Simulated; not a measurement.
# Ca3LuH2: what a guessed cell relaxes into

The task: take a trial cell of Ca3LuH2 to zero force and stress.

Method: DFT PBE, scalar-relativistic, plane waves, PAW.

## Step 1: The starting structure

It takes space group P6/mmm (No. 191, hexagonal). Conventional cell: a = 5.482 Å, b = 5.482 Å, c = 4.559 Å, α = 90.00°, β = 90.00°, γ = 120.00°. Ca (site symmetry mmm) has 4 Ca at 2.74 Å and 4 H at 2.77 Å as nearest neighbours. Lu (site symmetry 6/mmm) is surrounded by 6 H at 3.16 Å and 12 Ca at 3.56 Å. H (site symmetry -6m2) is surrounded by 6 Ca at 2.77 Å and 3 Lu at 3.16 Å.

Structure file:

```
CELL_PARAMETERS angstrom
5.48169 0.00000 0.00000
-2.74085 4.74729 0.00000
0.00000 0.00000 4.55914
ATOMIC_POSITIONS crystal
Ca 0.50000 0.00000 0.50000
Ca 0.00000 0.50000 0.50000
Ca 0.50000 0.50000 0.50000
Lu 0.00000 0.00000 0.00000
H 0.33333 0.66667 0.00000
H 0.66667 0.33333 0.00000
```

Recipe of the guess: species swapped into a database cell of HoCo3Ni2 (P6/mmm, No. 191), with Lu on the Ho sites, Ca on the Co sites and H on the Ni sites. The dimensions are guesses.

## Step 2: Probe: one point on a coarse mesh

File input.yaml:

```yaml
crystal:
  lattice:
    - [5.4816948, 0.0, 0.0]
    - [-2.7408474, 4.74728696, 0.0]
    - [0.0, 0.0, 4.55914122]
  atoms:
    - { symbol: Ca, position: [0.5, 0.0, 0.5] }
    - { symbol: Ca, position: [0.0, 0.5, 0.5] }
    - { symbol: Ca, position: [0.5, 0.5, 0.5] }
    - { symbol: Lu, position: [0.0, 0.0, 0.0] }
    - { symbol: H, position: [0.33333333, 0.66666667, 0.0] }
    - { symbol: H, position: [0.66666667, 0.33333333, 0.0] }
basis:
  ecutwfc: 420
kpoints:
  mp_grid: { grid: [6, 6, 4] }
hamiltonian:
  xc: pbe
scf:
  occupations: { method: gaussian, width: 0.1 }
  lower_state_search: "off"
output:
  forces: true
  stress: true
  eigenvalues: true
```

On the command line:

```console
$ dft run input.yaml --threads 1 --pin off --max-ram 2048MiB --backend cpu --events-out ev --progress --plain --runs-dir out
```

What it wrote (excerpt; [...] marks lines left out):

```text
Warning: RAYON_NUM_THREADS=1 ignored (pool sized by the plan → 1); use --threads N
[...]
Pseudopotentials: kind: paw
Pseudopotential: Ca, paw, valence charge 10, recommended cutoff 420 eV (normal), Ca.paw
Pseudopotential: Lu, paw, valence charge 25, recommended cutoff 420 eV (normal), Lu.paw
Pseudopotential: H, paw, valence charge 1, recommended cutoff 420 eV (normal), H.paw
Functional definition: PBE
[...]
Crystal: 6 atoms, lattice volume = 118.643 Å³
Basis set: ecut = 420 eV, 2301 PW (Γ), exchange–correlation on 80×80×64 points (8 copies of the dense FFT grid, shifted against one another)
Bands: 35, of which v1, the nominal top of the filled ones, is band 29 counted from 1 (28 counted from 0)
Symmetry: 24 space group operations
[...]
SCF converged after 9 iterations
Free energy (F): -20209.415638 eV
[...]
E sigma→0 (E₀):  -20209.392810 eV
Entropy (-TS):   -0.045656 eV (-7.609 meV/atom)
Fermi energy:    9.555558 eV
[...]
--- Forces (eV/Å), atoms counted from 1 ---
  atom   1  Ca     0.00000000     0.00000000     0.00000000
  atom   2  Ca     0.00000000    -0.00000000     0.00000000
  atom   3  Ca    -0.00000000     0.00000000     0.00000000
  atom   4  Lu     0.00000000     0.00000000     0.00000000
  atom   5  H     -0.00000000    -0.00000000    -0.00000000
  atom   6  H      0.00000000     0.00000000     0.00000000
[...]
--- Stress (GPa, compression-positive) ---
       18.200731       0.000000      -0.000000
        0.000000      18.200731       0.000000
       -0.000000       0.000000      -8.426121
  P = ⅓ Tr σ = 9.3251 GPa (93.251 kbar)
--- Band table (eV; the first three rows and the last of 21) ---
[...]
```

Run time: 6.2 s. Hardware: 1 thread of Arm Neoverse V2, shared host; peak memory 0.46 GiB.

The probe gives pressure 9.3 GPa, largest force 0.00 eV/Å, gap on this mesh none (metal). A guess like this is first relaxed loosely on the coarse mesh.

(Continued in part 2 of 3.)
